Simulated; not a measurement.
# LaS3: what a guessed cell relaxes into, part 2 of 2

Aim: relax a trial structure of LaS3 and see where it ends.

DFT PBE, scalar-relativistic, plane waves, PAW. The steps go on from the part before.

### 4 Final relaxation

The end of the coarse run is made exact in the group found at a tolerance of 0.06 Å and reduced to its primitive cell.

input.yaml

```yaml
crystal:
  lattice:
    - [0.0, 3.479815945, 3.479815945]
    - [3.479815945, 0.0, 3.479815945]
    - [3.479815945, 3.479815945, 0.0]
  atoms:
    - { symbol: La, position: [0.0, 0.0, 0.0] }
    - { symbol: S, position: [0.25, 0.25, 0.25] }
    - { symbol: S, position: [0.75, 0.75, 0.75] }
    - { symbol: S, position: [0.5, 0.5, 0.5] }
basis:
  ecutwfc: 420
kpoints:
  mp_grid: { grid: [12, 12, 12] }
hamiltonian:
  xc: pbe
scf:
  occupations: { method: gaussian, width: 0.1 }
output:
  forces: true
  stress: true
  eigenvalues: true
relax:
  adjacent_minimum: "off"
  f_tol: 0.01
  max_steps: 80
  cell: { stress_tol: 0.05 }
```

Command:

```bash
$ dft run input.yaml --threads 1 --pin off --max-ram 2560MiB --backend cpu --events-out ev --progress --plain --runs-dir out
```

What it wrote:

```text
Warning: RAYON_NUM_THREADS=1 ignored (pool sized by the plan → 1); use --threads N
Engine: dft, x86_64-unknown-linux-gnu
Pseudopotentials: kind: paw
Pseudopotential: La, paw, valence charge 11, recommended cutoff 420 eV (normal), La.paw
Pseudopotential: S, paw, valence charge 6, recommended cutoff 420 eV (normal), S.paw
Functional definition: PBE
  parameter kappa = 0.804
  parameter beta = 0.06672455060314922
  exchange = pbe_x(kappa = kappa, mu = beta*pi^2/3)
  correlation = pbe_c(beta = beta)
Crystal: 4 atoms, lattice volume = 84.275 Å³
Basis set: ecut = 420 eV, 1639 PW (Γ), exchange–correlation on 72×72×72 points (8 copies of the dense FFT grid, shifted against one another)
Bands: 19, of which v1, the nominal top of the filled ones, is band 15 counted from 1 (14 counted from 0)
Symmetry: 48 space group operations
Space group: Fm-3m (ITA 225), of the structure as read, at distance tolerance 4.4e-5 Å
k-points: 72 of 1728
Non-local potential: La, projectors of the file, l = 0: 3, l = 1: 2, l = 2: 2, l = 3: 3
Non-local potential: S, projectors of the file, l = 0: 2, l = 1: 2, l = 2: 2
PAW form: soft (Blöchl's): semilocal exchange-correlation on the pseudo side does not see the compensation charge
PAW one-centre angular grid: La, 590 points (default); XC on 64 Gauss nodes
PAW one-centre angular grid: S, 110 points (default); XC on 64 Gauss nodes
Initial density: superposition of atomic densities (neutral atoms: chi_scale 0, normalization atom), corrected by the library's trained network
Initial wavefunctions: pseudopotential atomic-orbital guess
Functional: x = pbe(κ = 0.804, μ = 0.2195149727645171), c = pbe(β = 0.06672455060314922)
SCF iter   1: F=—  HF=-8958.871042 eV  |F-HF|=—  |Δ(HF+E_count)|=         —  Δρ=3.35e-3  dr2=1.19e-2  ethr=1.77e-3  ⟨swp⟩=4.4  Hψ=5883  notcnv=0
preconditioner: auto → Kerker (q_TF=auto, 2.284 Å⁻¹)  [metal: Δε(μ)=0.013 eV  Ē_g=9.386 eV  σ=0.100 eV  W_gap=0.07  n_scr=14 (ndim 8)  ℏωp=21.0 eV  f_vac=0.000  D(μ)=8.09/eV (n_scr^D=112)]
SCF iter   2: F=—  HF=-8958.867433 eV  |F-HF|=—  |Δ(HF+E_count)|=   3.61e-3  Δρ=1.64e-3  dr2=2.51e-3  ethr=4.09e-5  ⟨swp⟩=2.1  Hψ=3167  notcnv=0
SCF iter   3: F=—  HF=-8958.867808 eV  |F-HF|=—  |Δ(HF+E_count)|=   3.74e-4  Δρ=3.12e-4  dr2=4.58e-5  ethr=8.65e-6  ⟨swp⟩=2.6  Hψ=2577  notcnv=0
SCF iter   4: F=—  HF=-8958.867885 eV  |F-HF|=—  |Δ(HF+E_count)|=   7.74e-5  Δρ=7.24e-5  dr2=3.86e-6  ethr=1.58e-7  ⟨swp⟩=2.0  Hψ=2283  notcnv=0
SCF iter   5: F=—  HF=-8958.867887 eV  |F-HF|=—  |Δ(HF+E_count)|=   2.37e-6  Δρ=1.42e-5  dr2=1.70e-7  ethr=1.33e-8  ⟨swp⟩=2.1  Hψ=2070  notcnv=0
SCF iter   6: F=-8958.867888 eV  HF=-8958.867888 eV  |F-HF|=1.40e-9  |Δ(HF+E_count)|=   8.83e-8  Δρ=1.61e-6  dr2=1.41e-9  ethr=3.45e-10  ⟨swp⟩=6.0  Hψ=6292  notcnv=0
SCF 1 converged in 6 iterations: F = -8958.867888 eV  dr2 = 1.41e-9
relax step   1: F+E_penalty+E_count = -8958.86788756 eV  Δ(F+E_penalty+E_count) = +0.000e0 eV  max|allowed force component| = 2.891e-18 eV/Å  Δτ_max = 0.0000 Å  P = +0.002 GPa  Ω = 84.275 Å³  (6 SCF iters, dr2 threshold 1.00e-7 eV, accepted)
Initial density: handed on by an earlier stage of this run
Initial wavefunctions: pseudopotential atomic-orbital guess (no wavefunctions were taken with the density)
iter 1 solved again at ethr=3.00e-7 eV; its pass at ethr=3.10e-3 eV (dr2=8.71e-5 eV) is discarded
SCF iter   1: F=—  HF=-8958.867868 eV  |F-HF|=—  |Δ(HF+E_count)|=         —  Δρ=1.92e-6  dr2=2.41e-9  ethr=3.00e-7  ⟨swp⟩=3.3  Hψ=9577  notcnv=0
eigensolver tolerance schedule: the retry pair's looser diagonalisation over-reported the residual by 36174.68 of it (diagonalisation noise at an unbounded share of the residual, at the tolerance the schedule requests for it); recorded, not acted on — ethr = c·dr2/N_el stays at c = 1.0e-1
preconditioner: auto → Kerker (q_TF=auto, 2.284 Å⁻¹)  [metal: Δε(μ)=0.002 eV  Ē_g=9.308 eV  σ=0.100 eV  W_gap=0.01  n_scr=14 (ndim 8)  ℏωp=21.0 eV  f_vac=0.000  D(μ)=8.13/eV (n_scr^D=112)]
SCF iter   2: F=—  HF=-8958.867888 eV  |F-HF|=—  |Δ(HF+E_count)|=   1.93e-5  Δρ=9.87e-7  dr2=4.83e-10  ethr=8.30e-12  ⟨swp⟩=2.9  Hψ=3203  notcnv=0
SCF iter   3: F=—  HF=-8958.867888 eV  |F-HF|=—  |Δ(HF+E_count)|=  5.57e-10  Δρ=5.45e-7  dr2=1.63e-10  ethr=1.67e-12  ⟨swp⟩=2.4  Hψ=2238  notcnv=0
iter 4 did not close the SCF: its close was put off for the readings that it lacked (scf_convergence_deferred on its scf_iter line)
SCF iter   4: F=-8958.867888 eV  HF=-8958.867888 eV  |F-HF|=1.82e-12  |Δ(HF+E_count)|=  2.71e-10  Δρ=8.83e-8  dr2=6.39e-12  ethr=1.00e-12  ⟨swp⟩=2.6  Hψ=2380  notcnv=0
iter 5 did not close the SCF: its close was put off for the readings that it lacked (scf_convergence_deferred on its scf_iter line)
SCF iter   5: F=-8958.867888 eV  HF=-8958.867888 eV  |F-HF|=0.00e0  |Δ(HF+E_count)|=  1.82e-12  Δρ=2.28e-8  dr2=4.47e-13  ethr=1.00e-12  ⟨swp⟩=1.0  Hψ=1368  notcnv=0
iter 6 did not close the SCF: its close was put off for the readings that it lacked (scf_convergence_deferred on its scf_iter line)
SCF iter   6: F=-8958.867888 eV  HF=-8958.867888 eV  |F-HF|=3.64e-12  |Δ(HF+E_count)|=  3.64e-12  Δρ=1.00e-8  dr2=7.64e-14  ethr=1.00e-12  ⟨swp⟩=1.0  Hψ=1368  notcnv=0
iter 7 did not close the SCF: its close was put off for the readings that it lacked (scf_convergence_deferred on its scf_iter line)
SCF iter   7: F=-8958.867888 eV  HF=-8958.867888 eV  |F-HF|=5.46e-12  |Δ(HF+E_count)|=  3.64e-12  Δρ=4.03e-9  dr2=1.11e-14  ethr=1.00e-12  ⟨swp⟩=1.0  Hψ=1368  notcnv=0
SCF iter   8: F=-8958.867888 eV  HF=-8958.867888 eV  |F-HF|=1.82e-12  |Δ(HF+E_count)|=  7.28e-12  Δρ=2.80e-10  dr2=3.61e-17  ethr=1.00e-12  ⟨swp⟩=1.8  Hψ=3167  notcnv=0
SCF 2 converged in 8 iterations: F = -8958.867888 eV  dr2 = 3.61e-17
relax step   2: F+E_penalty+E_count = -8958.86788756 eV  Δ(F+E_penalty+E_count) = -3.056e-10 eV  max|allowed force component| = 2.747e-18 eV/Å  Δτ_max = 0.0000 Å  P = +0.002 GPa  Ω = 84.275 Å³  stress off target by 1.89e-3 GPa  SCF on the basis re-selected at this cell (its energy is not comparable with the rows above)  (8 SCF iters)
basis re-selected at this cell: Δ(F+E_penalty+E_count) = -3.056e-10 eV, ΔP = -0.000 GPa vs the last step (what re-selecting the basis moved, of the pressure what is left beyond the Pulay correction that the steps carried, after the strain that the cell walked since its last selection, with what the two solves' SCF thresholds leave and, on support functions, any second-order correction that the steps lacked; it is no measure of the basis error at this ecutwfc). This SCF's stress stands 1.89e-3 GPa from its target on what of the cell is left free (relax.cell.stress_tol is 5.00e-2 GPa) and its largest allowed force component is 2.75e-18 eV/Å (relax.f_tol is 1.00e-2 eV/Å): within both
SCF converged after 8 iterations
Free energy (F): -8958.867888 eV
Harris-Foulkes:  -8958.867888 eV  (|F-HF|=1.82e-12)
Internal energy: -8958.827253 eV  (E = F + TS)
E sigma→0 (E₀):  -8958.847570 eV
Entropy (-TS):   -0.040635 eV (-10.159 meV/atom)
Fermi energy:    9.108209 eV
--- Per-component energies (eV) ---
  E_band       = 0.161545
  E_kinetic    = 507.459530
  E_local      = -492.861280  (includes V_loc(G=0)·N_el)
  E_nonlocal   = 183.161975
  E_hartree    = 144.497650
  E_xc         = -428.674089
  E_vxc        = -407.322444  (∫ρ·V_xc dr)
  E_paw        = -7217.782749  (= ΣΔE_a)
  E_vpaw       = -79.271540  (= ΣTr[D̂ρ^β])
  E_aug_tail   = 0.000005  (compensation charges beyond the density's cutoff)
  E_ewald      = -1654.628294
  E_smearing   = -0.040635  (= −TS)
  E_closure    = 0.000000  (closes the sum)
  Σ components = -8958.867888   (vs F -8958.867888, Δ=0.00e0)
--- Forces (eV/Å), atoms counted from 1 ---
  atom   1  La    -0.00000000    -0.00000000    -0.00000000
  atom   2  S     -0.00000000     0.00000000     0.00000000
  atom   3  S      0.00000000     0.00000000     0.00000000
  atom   4  S      0.00000000    -0.00000000     0.00000000
  max |Σ_I F_I| component: 3.47e-18 eV/Å
--- Stress (GPa, compression-positive) ---
        0.001890      -0.000000       0.000000
        0.000000       0.001890       0.000000
       -0.000000       0.000000       0.001890
  P = ⅓ Tr σ = 0.0019 GPa (0.019 kbar)
--- Band table (eV; the first three rows and the last of 72) ---
  k-point 0: bands = ["-22.7902", "-6.4990", "-6.4990", "-6.4990", "-4.6590", "-1.9959", "-1.2316", "5.2806", "5.2806", "5.2806", "6.0907", "6.0907", "6.0907", "9.5660", "9.5660", "9.5660", "10.9007", "10.9007", "12.0040"]
  k-point 1: bands = ["-22.7895", "-6.5511", "-6.5011", "-6.5011", "-4.5656", "-2.0331", "-1.2805", "5.2089", "5.2580", "5.2580", "6.1179", "6.1179", "6.4430", "9.3144", "9.5274", "9.5274", "11.0372", "11.0372", "12.0045"]
  k-point 2: bands = ["-22.7875", "-6.6744", "-6.5069", "-6.5069", "-4.3250", "-2.1313", "-1.4149", "5.1795", "5.1795", "5.2484", "6.2287", "6.2287", "7.1746", "8.7307", "9.4159", "9.4159", "11.3735", "11.3735", "12.0059"]
  k-point 71: bands = ["-22.7755", "-6.8097", "-6.8097", "-6.6161", "-3.0435", "-2.4203", "-2.4203", "4.1092", "5.8358", "5.8358", "6.8584", "8.0057", "8.3577", "8.9509", "8.9509", "9.0255", "11.9034", "11.9034", "11.9210"]
--- Relaxed structure (1 steps of the walk, 1 accepted, 1 SCFs on fresh bases) ---
  F+E_penalty+E_count = -8958.86788756 eV   max|allowed force component| = 2.747e-18 eV/Å   (the final SCF, on the basis selected at the relaxed cell)
  cell:  # Å, volume = 84.2750 Å³
    - [0.0, 3.479815945, 3.479815945]
    - [3.479815945, 0.0, 3.479815945]
    - [3.479815945, 3.479815945, 0.0]
  atoms:
    - { symbol: La, position: [0.0, 0.0, 0.0] }
    - { symbol: S, position: [0.25, 0.25, 0.25] }
    - { symbol: S, position: [0.75, 0.75, 0.75] }
    - { symbol: S, position: [0.5, 0.5, 0.5] }
```

Wall time 7.9 s (1 thread of Intel Xeon 6975P-C (Granite Rapids), shared host); peak memory 0.48 GiB.

Step by step:

| step | energy from step 1 (eV/cell) | largest force component (eV/Å) | pressure (GPa) | volume (Å³) |
| --- | --- | --- | --- | --- |
| 1 | 0.0000 | 0.0000 | 0.00 | 84.28 |
| 2 | 0.0000 | 0.0000 | 0.00 | 84.28 |

Step 1 is the start. Step 2 repeats the geometry before it on a plane-wave basis chosen anew for that cell, so its energy need not be comparable with the rows above.

Lengths and angles in the start's conventional setting:

|  | before | after | change |
| --- | --- | --- | --- |
| a (Å) | 6.960 | 6.960 | 0.0 % |
| b (Å) | 6.960 | 6.960 | 0.0 % |
| c (Å) | 6.960 | 6.960 | 0.0 % |
| volume (Å³/atom) | 21.07 | 21.07 | 0.0 % |
| shortest distance (Å) | 3.014 | 3.014 | 0.0 % |
| space group (0.01 Å) | Fm-3m | Fm-3m | same |

The run keeps the 48 symmetry operations of the start, so it could not have lowered the symmetry.

### 5 Changed: basis.precision f64, eigensolver.kind davidson, preconditioner local_kerker

input.yaml: that of step 4 with these lines changed.

```diff
@@ -12,2 +12,3 @@
   ecutwfc: 420
+  precision: f64
 kpoints:
@@ -18,6 +19,8 @@
   occupations: { method: gaussian, width: 0.1 }
+  eigensolver: { kind: davidson }
+  mixing: { preconditioner: local_kerker }
 output:
   forces: true
+  eigenvalues: true
   stress: true
-  eigenvalues: true
 relax:
```

Command:

```bash
$ dft run input.yaml --threads 1 --pin off --max-ram 2560MiB --backend cpu --events-out ev --progress --plain --runs-dir out
```

What it wrote:

```text
Warning: RAYON_NUM_THREADS=1 ignored (pool sized by the plan → 1); use --threads N
[... 9 set-up lines as earlier in the session ...]
Crystal: 4 atoms, lattice volume = 84.275 Å³
Basis set: ecut = 420 eV, 1639 PW (Γ), exchange–correlation on 72×72×72 points (8 copies of the dense FFT grid, shifted against one another)
Bands: 19, of which v1, the nominal top of the filled ones, is band 15 counted from 1 (14 counted from 0)
[... 2 set-up lines as earlier in the session ...]
k-points: 72 of 1728
[... 8 set-up lines as earlier in the session ...]
SCF iter   1: F=—  HF=-8958.862411 eV  |F-HF|=—  |Δ(HF+E_count)|=         —  Δρ=3.30e-3  dr2=1.16e-2  ethr=1.77e-3  ⟨swp⟩=5.7  Hψ=6620  notcnv=0
SCF iter   2: F=—  HF=-8958.867309 eV  |F-HF|=—  |Δ(HF+E_count)|=   4.90e-3  Δρ=1.55e-3  dr2=1.76e-3  ethr=3.99e-5  ⟨swp⟩=4.9  Hψ=4296  notcnv=0
iter 3 solved again at ethr=1.99e-7 eV; its pass at ethr=6.08e-6 eV (dr2=5.78e-5 eV) is discarded
SCF iter   3: F=—  HF=-8958.867777 eV  |F-HF|=—  |Δ(HF+E_count)|=   4.68e-4  Δρ=3.83e-4  dr2=6.05e-5  ethr=1.99e-7  ⟨swp⟩=4.1  Hψ=7113  notcnv=0
SCF iter   4: F=—  HF=-8958.867867 eV  |F-HF|=—  |Δ(HF+E_count)|=   9.04e-5  Δρ=1.69e-4  dr2=1.20e-5  ethr=1.99e-7  ⟨swp⟩=2.9  Hψ=2670  notcnv=0
SCF iter   5: F=—  HF=-8958.867885 eV  |F-HF|=—  |Δ(HF+E_count)|=   1.76e-5  Δρ=6.92e-5  dr2=1.86e-6  ethr=4.15e-8  ⟨swp⟩=4.3  Hψ=3212  notcnv=0
SCF iter   6: F=—  HF=-8958.867887 eV  |F-HF|=—  |Δ(HF+E_count)|=   2.88e-6  Δρ=1.97e-5  dr2=3.11e-7  ethr=6.40e-9  ⟨swp⟩=4.4  Hψ=3431  notcnv=0
SCF iter   7: F=-8958.867888 eV  HF=-8958.867888 eV  |F-HF|=4.74e-8  |Δ(HF+E_count)|=   1.11e-7  Δρ=5.17e-6  dr2=5.57e-8  ethr=1.07e-9  ⟨swp⟩=4.1  Hψ=2985  notcnv=0
SCF 1 converged in 7 iterations: F = -8958.867888 eV  dr2 = 5.57e-8
  Residual-converged pass: ⟨swp⟩=4.0  Hψ=3859  notcnv=0  max |occ|·‖R‖ = 6.7e-6 eV (tolerance 6.7e-6 eV)  dr2=4.34e-8  dr2_onsite=3.72e-10  max |Δocc| = 9.7e-8
relax step   1: F+E_penalty+E_count = -8958.86788752 eV  Δ(F+E_penalty+E_count) = +0.000e0 eV  max|allowed force component| = 2.024e-18 eV/Å  Δτ_max = 0.0000 Å  P = +0.002 GPa  Ω = 84.275 Å³  (7 SCF iters, dr2 threshold 1.00e-7 eV, accepted)
[... 2 set-up lines as earlier in the session ...]
iter 1 solved again at ethr=1.29e-5 eV; its pass at ethr=1.00e-1 eV (dr2=3.75e-3 eV) is discarded
SCF iter   1: F=—  HF=-8958.867857 eV  |F-HF|=—  |Δ(HF+E_count)|=         —  Δρ=1.88e-5  dr2=7.45e-7  ethr=1.29e-5  ⟨swp⟩=15.2  Hψ=12773  notcnv=7
eigensolver tolerance schedule: the retry pair's looser diagonalisation over-reported the residual by 5028.88 of it (diagonalisation noise at 1.86 of the residual, at the tolerance the schedule requests for it); recorded, not acted on — ethr = c·dr2/N_el stays at c = 1.0e-1
SCF iter   2: F=—  HF=-8958.867888 eV  |F-HF|=—  |Δ(HF+E_count)|=   3.09e-5  Δρ=1.01e-5  dr2=1.36e-7  ethr=2.57e-9  ⟨swp⟩=7.6  Hψ=6014  notcnv=0
SCF iter   3: F=—  HF=-8958.867888 eV  |F-HF|=—  |Δ(HF+E_count)|=   3.37e-8  Δρ=6.78e-6  dr2=6.36e-8  ethr=4.70e-10  ⟨swp⟩=2.9  Hψ=2579  notcnv=0
iter 4 solved again at ethr=6.26e-12 eV; its pass at ethr=2.19e-10 eV (dr2=1.81e-9 eV) is discarded
SCF iter   4: F=—  HF=-8958.867888 eV  |F-HF|=—  |Δ(HF+E_count)|=   1.20e-8  Δρ=1.20e-6  dr2=1.94e-9  ethr=6.26e-12  ⟨swp⟩=3.7  Hψ=6748  notcnv=0  defer=1
SCF iter   5: F=—  HF=-8958.867888 eV  |F-HF|=—  |Δ(HF+E_count)|=  1.69e-10  Δρ=1.01e-6  dr2=2.09e-9  ethr=6.26e-12  ⟨swp⟩=3.0  Hψ=2744  notcnv=0
SCF iter   6: F=—  HF=-8958.867888 eV  |F-HF|=—  |Δ(HF+E_count)|=  3.64e-10  Δρ=7.93e-7  dr2=1.13e-9  ethr=6.26e-12  ⟨swp⟩=2.1  Hψ=2493  notcnv=0
SCF iter   7: F=—  HF=-8958.867888 eV  |F-HF|=—  |Δ(HF+E_count)|=  1.62e-10  Δρ=4.85e-7  dr2=4.58e-10  ethr=3.90e-12  ⟨swp⟩=3.8  Hψ=2732  notcnv=0
SCF iter   8: F=—  HF=-8958.867888 eV  |F-HF|=—  |Δ(HF+E_count)|=  7.09e-11  Δρ=1.89e-7  dr2=6.28e-11  ethr=1.58e-12  ⟨swp⟩=4.4  Hψ=3090  notcnv=0
SCF iter   9: F=-8958.867888 eV  HF=-8958.867888 eV  |F-HF|=1.27e-11  |Δ(HF+E_count)|=  3.64e-12  Δρ=8.83e-8  dr2=1.53e-11  ethr=1.00e-12  ⟨swp⟩=3.7  Hψ=2675  notcnv=0
SCF 2 converged in 9 iterations: F = -8958.867888 eV  dr2 = 1.53e-11
  Residual-converged pass: ⟨swp⟩=4.0  Hψ=3967  notcnv=0  max |occ|·‖R‖ = 1.3e-7 eV (tolerance 1.3e-7 eV)  dr2=4.58e-12  dr2_onsite=2.45e-13  max |Δocc| = 4.2e-9
relax step   2: F+E_penalty+E_count = -8958.86788756 eV  Δ(F+E_penalty+E_count) = -4.367e-8 eV  max|allowed force component| = 1.446e-18 eV/Å  Δτ_max = 0.0000 Å  P = +0.002 GPa  Ω = 84.275 Å³  stress off target by 1.89e-3 GPa  SCF on the basis re-selected at this cell (its energy is not comparable with the rows above)  (9 SCF iters)
basis re-selected at this cell: Δ(F+E_penalty+E_count) = -4.367e-8 eV, ΔP = -0.000 GPa vs the last step (what re-selecting the basis moved, of the pressure what is left beyond the Pulay correction that the steps carried, after the strain that the cell walked since its last selection, with what the two solves' SCF thresholds leave and, on support functions, any second-order correction that the steps lacked; it is no measure of the basis error at this ecutwfc). This SCF's stress stands 1.89e-3 GPa from its target on what of the cell is left free (relax.cell.stress_tol is 5.00e-2 GPa) and its largest allowed force component is 1.45e-18 eV/Å (relax.f_tol is 1.00e-2 eV/Å): within both
SCF converged after 9 iterations
Free energy (F): -8958.867888 eV
Harris-Foulkes:  -8958.867888 eV  (|F-HF|=1.27e-11)
Internal energy: -8958.827253 eV  (E = F + TS)
E sigma→0 (E₀):  -8958.847570 eV
Entropy (-TS):   -0.040635 eV (-10.159 meV/atom)
Fermi energy:    9.108209 eV
--- Per-component energies (eV) ---
  E_band       = 0.161543
  E_kinetic    = 507.459559
  E_local      = -492.861282  (includes V_loc(G=0)·N_el)
  E_nonlocal   = 183.161960
  E_hartree    = 144.497639
  E_xc         = -428.674104
  E_vxc        = -407.322461  (∫ρ·V_xc dr)
  E_paw        = -7217.782738  (= ΣΔE_a)
  E_vpaw       = -79.271530  (= ΣTr[D̂ρ^β])
  E_aug_tail   = 0.000005  (compensation charges beyond the density's cutoff)
  E_ewald      = -1654.628294
  E_smearing   = -0.040635  (= −TS)
  E_closure    = 0.000000  (closes the sum)
  Σ components = -8958.867888   (vs F -8958.867888, Δ=0.00e0)
--- Forces (eV/Å), atoms counted from 1 ---
  atom   1  La    -0.00000000     0.00000000    -0.00000000
  atom   2  S     -0.00000000    -0.00000000     0.00000000
  atom   3  S     -0.00000000    -0.00000000     0.00000000
  atom   4  S      0.00000000    -0.00000000     0.00000000
  max |Σ_I F_I| component: 3.47e-18 eV/Å
--- Stress (GPa, compression-positive) ---
        0.001892      -0.000000      -0.000000
       -0.000000       0.001892       0.000000
       -0.000000       0.000000       0.001892
  P = ⅓ Tr σ = 0.0019 GPa (0.019 kbar)
--- Band table (eV; the first three rows and the last of 72) ---
  k-point 0: bands = ["-22.7902", "-6.4990", "-6.4990", "-6.4990", "-4.6590", "-1.9959", "-1.2316", "5.2806", "5.2806", "5.2806", "6.0907", "6.0907", "6.0907", "9.5660", "9.5660", "9.5660", "10.9007", "10.9007", "12.0040"]
  k-point 1: bands = ["-22.7895", "-6.5511", "-6.5011", "-6.5011", "-4.5656", "-2.0331", "-1.2805", "5.2089", "5.2580", "5.2580", "6.1179", "6.1179", "6.4430", "9.3144", "9.5274", "9.5274", "11.0372", "11.0372", "12.0045"]
  k-point 2: bands = ["-22.7875", "-6.6744", "-6.5069", "-6.5069", "-4.3250", "-2.1313", "-1.4149", "5.1795", "5.1795", "5.2484", "6.2287", "6.2287", "7.1746", "8.7307", "9.4159", "9.4159", "11.3735", "11.3735", "12.0059"]
  k-point 71: bands = ["-22.7755", "-6.8097", "-6.8097", "-6.6161", "-3.0435", "-2.4203", "-2.4203", "4.1092", "5.8358", "5.8358", "6.8584", "8.0057", "8.3577", "8.9509", "8.9509", "9.0255", "11.9034", "11.9034", "11.9210"]
--- Relaxed structure (1 steps of the walk, 1 accepted, 1 SCFs on fresh bases) ---
  F+E_penalty+E_count = -8958.86788756 eV   max|allowed force component| = 1.446e-18 eV/Å   (the final SCF, on the basis selected at the relaxed cell)
  cell:  # Å, volume = 84.2750 Å³
    - [0.0, 3.479815945, 3.479815945]
    - [3.479815945, 0.0, 3.479815945]
    - [3.479815945, 3.479815945, 0.0]
  atoms:
    - { symbol: La, position: [0.0, 0.0, 0.0] }
    - { symbol: S, position: [0.25, 0.25, 0.25] }
    - { symbol: S, position: [0.75, 0.75, 0.75] }
    - { symbol: S, position: [0.5, 0.5, 0.5] }
```

It took 11 s on 1 thread of Intel Xeon 6975P-C (Granite Rapids), shared host; peak memory 0.45 GiB.

```csv
run,ending,energy change,pressure (GPa),gap (eV),force (eV/Å),cycles,time
step 4,converged,0,0.0,0.00,0.00,-,7.9 s
variant,converged,0.0 meV/atom,0.0,0.00,0.00,-,11 s
```

The changed arithmetic precision, solver and mixing doesn't alter the result here (within 0.5 meV/atom).

### 6 What came out

This closing draws on all 2 parts. Changes of volume or cell count from the first structure of part 1.

```
                              quantity                                                                      value
symmetry at the end (tolerance 0.05 Å)                                                space group Fm-3m (No. 225)
                     conventional cell  a = 6.960 Å, b = 6.960 Å, c = 6.960 Å, α = 90.00°, β = 90.00°, γ = 90.00°
                                volume                                                              21.07 Å³/atom
              energy over the elements                                                              -0.64 eV/atom
                       gap on the mesh                                                               none (metal)
```

The space group Fm-3m (No. 225) is kept, and the volume per atom shrinks by 13.0 % from the first guess. It lies below the elements, which doesn't yet make it stable: competing phases were not computed in this session. No finished test with a distortion of lower symmetry is shown, so the end may be a saddle point. The runs treat La without spin-orbit coupling. The final runs have no spin polarisation, so no magnetic state was tried and one may lie lower.
